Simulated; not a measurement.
# TaH (singlet): from Hartree-Fock to the top rungs at distance Ta1–H2 = 2.464 Å, def2-SVP

How much of the correlation energy of TaH (singlet) does each wave-function method recover here?

Program: an electronic-structure code, Gaussian basis. Level of theory: def2-SVP, core rule «outside noble gas», up to 4 orbitals frozen. These are calculated values, not measurements.

Plan: UHF; CCSD(T) on RHF; CCSD(T) on UHF; CISD; CCSDT(Q) on RHF; CCSDT(Q) on UHF; CASSCF and MRCISD+Q, 2 electrons in 2 orbitals; CASSCF and NEVPT2, 2 electrons in 2 orbitals; CASSCF and MRCISD+Q, 6 electrons in 7 orbitals; CASSCF and NEVPT2, 6 electrons in 7 orbitals; Full CI.

24 further runs of the same task are left out: 2 for a known fault of the program, 18 that didn't finish, 4 set aside as unsound or not needed.

## Step 1: The system

The geometry derives from a PBE0/def2-TZVP stationary point (not a proven minimum). One bond is set to the value named and the two fragments are kept rigid. No spin-orbit coupling is included. Elements past krypton take def2 core potentials.

2 atoms, charge 0, spin multiplicity 1.

Atoms are counted from 1 here; the program's logs count them from 0.

Bond lengths: Ta1–H2 2.464 Å.

In the tables R marks a restricted determinant and U an unrestricted one; 'pair' is the active space of 2 electrons in 2 orbitals; 'valence' is the active space of 6 electrons in 7 orbitals; energies count from the table's Hartree-Fock row.

## Step 2: UHF

File in.yaml:

```yaml
crystal:
  periodic: [false, false, false]
  atoms:
    - {symbol: Ta, position_ang: [0.000000, 0.000000, 0.000000]}
    - {symbol: H, position_ang: [0.000000, 0.000000, 2.464000]}
basis:
  gaussian: {orbitals: def2-SVP}
magnetization: {spin_polarized: true, initial_magnetization: 0}
hamiltonian: {xc: hf}
output: {orbitals: {seedname: orbitals}}
```

Started as:

```
$ dft run in.yaml --threads 1 --pin off --events-out ev --progress --plain --max-ram 2393MiB
```

The log of the run (excerpt; [...] marks lines left out):

```text
Functional definition: HF
  name "HF"
  cite "Fock, Z. Phys. 61, 126 (1930) doi:10.1007/BF01340294"
  parent pbe
[...]
368 factors; integrals over basis functions are off by at most 1.3e-3 eV
[...]
mean field -1544.91246319 eV, -56.7744858430 hartree, gradient 6.6e-6 eV, S^2 1.911994; 16 other end points of the search recorded, 0 dependent functions left out
reference -1544.91246319 eV, -56.7744858430 hartree; 7, 7 occupied and 30, 30 virtual orbitals, 368 factors
Total energy: -1544.91246319 eV, -56.7744858430 hartree
```

Run time: 1.4 s. Hardware: 1 thread of Arm Neoverse V2, shared host.

From the report: ⟨S²⟩ of the determinant 1.912 (pure singlet: 0.00). The determinant is far from a pure spin state, so its energy mixes those of several spin states (harmless only where they are near-degenerate, as at dissociation).

The unrestricted solution breaks the spin symmetry, so the restricted determinant is unstable here.

## Step 3: CCSD(T) on RHF

File in.yaml:

```yaml
crystal:
  periodic: [false, false, false]
  atoms:
    - {symbol: Ta, position_ang: [0.000000, 0.000000, 0.000000]}
    - {symbol: H, position_ang: [0.000000, 0.000000, 2.464000]}
basis:
  gaussian: {orbitals: def2-SVP}
magnetization: {spin_polarized: false}
correlation: {method: ccsd_t, electrons: outside_noble_gas}
```

Same command.

The log of the run (excerpt; [...] marks lines left out):

```text
Functional definition: HF
  name "HF"
  cite "Fock, Z. Phys. 61, 126 (1930) doi:10.1007/BF01340294"
  parent pbe
[...]
368 factors; integrals over basis functions are off by at most 1.3e-3 eV
[...]
mean field -1543.26642712 eV, -56.7139951330 hartree, gradient 2.2e-6 eV, S^2 0.000000; 17 other end points of the search recorded, 0 dependent functions left out; unrestricted orbitals would lower it
determinant -1543.26642712 eV, -56.7139951330 hartree, with singles and doubles -1546.50587267 eV, -56.8330425613 hartree
determinant -1543.09528413 eV, -56.7077057441 hartree, with singles and doubles -1546.45080740 eV, -56.8310189501 hartree
determinant -1541.22444657 eV, -56.6389537322 hartree, with singles and doubles -1544.50708921 eV, -56.7595886241 hartree
determinant -1540.98340387 eV, -56.6300955761 hartree, with singles and doubles -1544.22290145 eV, -56.7491449164 hartree
[...]
determinant -1540.57934153 eV, -56.6152465592 hartree, with singles and doubles -1543.37389062 eV, -56.7179443440 hartree
determinant -1543.26642712 eV, -56.7139951330 hartree, with singles and doubles -1546.56427038 eV, -56.8351886374 hartree
determinant -1543.09528413 eV, -56.7077057441 hartree, with singles and doubles -1546.50331501 eV, -56.8329485691 hartree
[...]
unrestricted determinant -1544.91246319 eV, -56.7744858429 hartree, S^2 1.9120
4 core orbitals not correlated: weight in the atoms' cores, before any rotation towards them, 1.000 or more for the frozen orbitals, at most 0.000 for the correlated occupied ones
reference -1543.09528413 eV, -56.7077057441 hartree; 3, 3 occupied and 30, 30 virtual orbitals, 368 factors
second order -2.26740135 eV of doubles, -0.00000000 eV of singles
cycle   1  -3.40802837 eV  change    2.5e-6 eV  update   5.8e-6
[...]
cycle   3  -3.40802207 eV  change    3.1e-6 eV  update   3.6e-6
perturbative correction -0.29588083 eV, -0.0108734198 hartree
Total energy: -1546.79918702 eV, -56.8438216650 hartree
```

It took 2.5 s on 1 thread of Arm Neoverse V2, shared host.

From the report: correlation -3.7039 eV; T1 0.051; largest double amplitude 0.22.

## Step 4: CCSD(T) on UHF

Edit in.yaml of step 3 so:

```diff
@@ -7,3 +7,3 @@
   gaussian: {orbitals: def2-SVP}
-magnetization: {spin_polarized: false}
+magnetization: {spin_polarized: true, initial_magnetization: 0}
 correlation: {method: ccsd_t, electrons: outside_noble_gas}
```

The command is unchanged.

The log of the run (excerpt; [...] marks lines left out):

```text
Functional definition: HF
  name "HF"
  cite "Fock, Z. Phys. 61, 126 (1930) doi:10.1007/BF01340294"
  parent pbe
[...]
368 factors; integrals over basis functions are off by at most 1.3e-3 eV
[...]
mean field -1544.91246319 eV, -56.7744858430 hartree, gradient 3.1e-8 eV, S^2 1.911993; 42 other end points of the search recorded, 0 dependent functions left out
determinant -1544.91246319 eV, -56.7744858430 hartree, with singles and doubles -1547.30752617 eV, -56.8625027842 hartree
determinant -1544.91107669 eV, -56.7744348900 hartree, with singles and doubles -1547.29292737 eV, -56.8619662880 hartree
determinant -1544.82877603 eV, -56.7714103967 hartree, with singles and doubles -1547.27366204 eV, -56.8612583003 hartree
determinant -1544.78773618 eV, -56.7699022098 hartree, with singles and doubles -1547.32852529 eV, -56.8632744873 hartree
[...]
determinant -1544.40800384 eV, -56.7559473039 hartree, with singles and doubles -1547.05685188 eV, -56.8532906736 hartree
determinant -1543.94984518 eV, -56.7391102837 hartree, with no singles and doubles
determinant -1543.84520091 eV, -56.7352646777 hartree, with singles and doubles -1547.04799730 eV, -56.8529652738 hartree
4 core orbitals not correlated: weight in the atoms' cores, before any rotation towards them, 0.999 or more for the frozen orbitals, at most 0.000 for the correlated occupied ones
reference -1544.78773618 eV, -56.7699022098 hartree; 3, 3 occupied and 30, 30 virtual orbitals, 368 factors
second order -1.72014998 eV of doubles, -0.00000000 eV of singles
cycle   1  -2.63109326 eV  change   -3.7e-7 eV  update   7.4e-6
[...]
cycle  12  -2.63109080 eV  change    1.9e-6 eV  update   5.7e-7
perturbative correction -0.21621344 eV, -0.0079456972 hartree
WARN: the results are in doubt because among natural orbitals the method converges to other amplitudes
Total energy: -1547.63504042 eV, -56.8745387106 hartree
In doubt: among natural orbitals the method converges to other amplitudes
```

Run time: 14 s. Hardware: 1 thread of Arm Neoverse V2, shared host.

From the report: ⟨S²⟩ of the determinant 1.776 (pure singlet: 0.00); correlation -2.8473 eV; T1 0.062; largest double amplitude 0.30. The determinant is far from a pure spin state, so its energy mixes those of several spin states (harmless only where they are near-degenerate, as at dissociation). The program marks this result as in doubt; its last lines say why.

## Step 5: CISD

File in.yaml:

```yaml
crystal:
  periodic: [false, false, false]
  atoms:
    - {symbol: Ta, position_ang: [0.000000, 0.000000, 0.000000]}
    - {symbol: H, position_ang: [0.000000, 0.000000, 2.464000]}
basis:
  gaussian: {orbitals: def2-SVP}
correlation: {active_space: {ras: {orbitals: [3, 0, 30], electrons: 6, max_holes: 2, max_particles: 2}, fixed_orbitals: true}}
```

Same command.

The log of the run (excerpt; [...] marks lines left out):

```text
Functional definition: HF
  name "HF"
  cite "Fock, Z. Phys. 61, 126 (1930) doi:10.1007/BF01340294"
  parent pbe
[...]
368 factors; integrals over basis functions are off by at most 1.3e-3 eV
[...]
mean field -1543.26642712 eV, -56.7139951330 hartree, gradient 2.2e-6 eV, S^2 0.000000; 15 other end points of the search recorded, 0 dependent functions left out
reference -1543.26642712 eV, -56.7139951330 hartree; 7, 7 occupied and 30, 30 virtual orbitals, 368 factors
state -1546.23428106 eV, -56.8230617537 hartree
Total energy: -1546.23428106 eV, -56.8230617537 hartree
```

It took 0.96 s on 1 thread of Arm Neoverse V2, shared host.

From the report: 3,301 determinants.

## Step 6: CCSDT(Q) on RHF

File in.yaml:

```yaml
crystal:
  periodic: [false, false, false]
  atoms:
    - {symbol: Ta, position_ang: [0.000000, 0.000000, 0.000000]}
    - {symbol: H, position_ang: [0.000000, 0.000000, 2.464000]}
basis:
  gaussian: {orbitals: def2-SVP}
magnetization: {spin_polarized: false}
correlation: {method: ccsdt_q, electrons: outside_noble_gas}
```

Same command.

The log of the run (excerpt; [...] marks lines left out):

```text
Functional definition: HF
  name "HF"
  cite "Fock, Z. Phys. 61, 126 (1930) doi:10.1007/BF01340294"
  parent pbe
[...]
654 factors; integrals over basis functions are off by at most 1.5e-7 eV
[...]
mean field -1543.26644956 eV, -56.7139959576 hartree, gradient 2.2e-6 eV, S^2 0.000000; 17 other end points of the search recorded, 0 dependent functions left out; unrestricted orbitals would lower it
[...]
determinant -1543.26644956 eV, -56.7139959576 hartree, with singles and doubles -1546.50597276 eV, -56.8330462397 hartree
determinant -1543.09531391 eV, -56.7077068388 hartree, with singles and doubles -1546.45088155 eV, -56.8310216748 hartree
determinant -1541.22446946 eV, -56.6389545732 hartree, with singles and doubles -1544.50711741 eV, -56.7595896604 hartree
determinant -1540.98345090 eV, -56.6300973045 hartree, with singles and doubles -1544.22298501 eV, -56.7491479871 hartree
[...]
determinant -1540.57937226 eV, -56.6152476885 hartree, with singles and doubles -1543.37394310 eV, -56.7179462726 hartree
determinant -1543.26644956 eV, -56.7139959576 hartree, with singles and doubles -1546.56436554 eV, -56.8351921347 hartree
determinant -1543.09531391 eV, -56.7077068388 hartree, with singles and doubles -1546.50338896 eV, -56.8329512867 hartree
[...]
unrestricted determinant -1544.91250584 eV, -56.7744874101 hartree, S^2 1.9120
4 core orbitals not correlated: weight in the atoms' cores, before any rotation towards them, 1.000 or more for the frozen orbitals, at most 0.000 for the correlated occupied ones
reference -1543.09531391 eV, -56.7077068388 hartree; 3, 3 occupied and 30, 30 virtual orbitals, 654 factors
second order -2.26748505 eV of doubles, -0.00000000 eV of singles
cycle   1  -2.69422142 eV  change   -4.3e-1 eV  update   1.1e-1
[...]
cycle   7  -3.88001636 eV  change   -1.5e-7 eV  update   1.1e-7
perturbative correction -0.07115286 eV, -0.0026148193 hartree
Total energy: -1547.04648313 eV, -56.8529096292 hartree
```

It took 6 s on 1 thread of Arm Neoverse V2, shared host.

From the report: correlation -3.9512 eV; T1 0.054; largest double amplitude 0.36.

## Step 7: CCSDT(Q) on UHF

Edit in.yaml of step 6 so:

```diff
@@ -7,3 +7,3 @@
   gaussian: {orbitals: def2-SVP}
-magnetization: {spin_polarized: false}
+magnetization: {spin_polarized: true, initial_magnetization: 0}
 correlation: {method: ccsdt_q, electrons: outside_noble_gas}
```

Same command.

The log of the run (excerpt; [...] marks lines left out):

```text
Functional definition: HF
  name "HF"
  cite "Fock, Z. Phys. 61, 126 (1930) doi:10.1007/BF01340294"
  parent pbe
[...]
654 factors; integrals over basis functions are off by at most 1.5e-7 eV
[...]
mean field -1544.91250584 eV, -56.7744874103 hartree, gradient 2.1e-8 eV, S^2 1.911991; 42 other end points of the search recorded, 0 dependent functions left out
determinant -1544.91250584 eV, -56.7744874103 hartree, with singles and doubles -1547.30758540 eV, -56.8625049609 hartree
determinant -1544.91112034 eV, -56.7744364942 hartree, with singles and doubles -1547.29299240 eV, -56.8619686779 hartree
determinant -1544.82881240 eV, -56.7714117330 hartree, with singles and doubles -1547.27372334 eV, -56.8612605531 hartree
determinant -1544.78778088 eV, -56.7699038526 hartree, with singles and doubles -1547.32858941 eV, -56.8632768437 hartree
[...]
determinant -1544.55571196 eV, -56.7613754770 hartree, with singles and doubles -1547.29723386 eV, -56.8621245485 hartree
determinant -1544.40804110 eV, -56.7559486729 hartree, with singles and doubles -1547.05689969 eV, -56.8532924308 hartree
determinant -1543.94987251 eV, -56.7391112879 hartree, with no singles and doubles
4 core orbitals not correlated: weight in the atoms' cores, before any rotation towards them, 0.999 or more for the frozen orbitals, at most 0.000 for the correlated occupied ones
reference -1544.78778088 eV, -56.7699038526 hartree; 3, 3 occupied and 30, 30 virtual orbitals, 654 factors
second order -1.72018047 eV of doubles, -0.00000000 eV of singles
cycle   1  -2.06503303 eV  change   -3.4e-1 eV  update   9.1e-2
[...]
cycle  23  -3.22905017 eV  change    9.3e-8 eV  update   4.6e-8
perturbative correction 0.14008978 eV, 0.0051482044 hartree
WARN: the results are in doubt because among natural orbitals the method converges to other amplitudes
Total energy: -1547.87674127 eV, -56.8834210533 hartree
In doubt: among natural orbitals the method converges to other amplitudes
```

It took 42 s on 1 thread of Arm Neoverse V2, shared host.

From the report: ⟨S²⟩ of the determinant 1.776 (pure singlet: 0.00); correlation -3.0890 eV; T1 0.284; largest double amplitude 0.87. The determinant is far from a pure spin state, so its energy mixes those of several spin states (harmless only where they are near-degenerate, as at dissociation). The program marks this result as in doubt; its last lines say why.

(Part 1 of 2 ends here.)
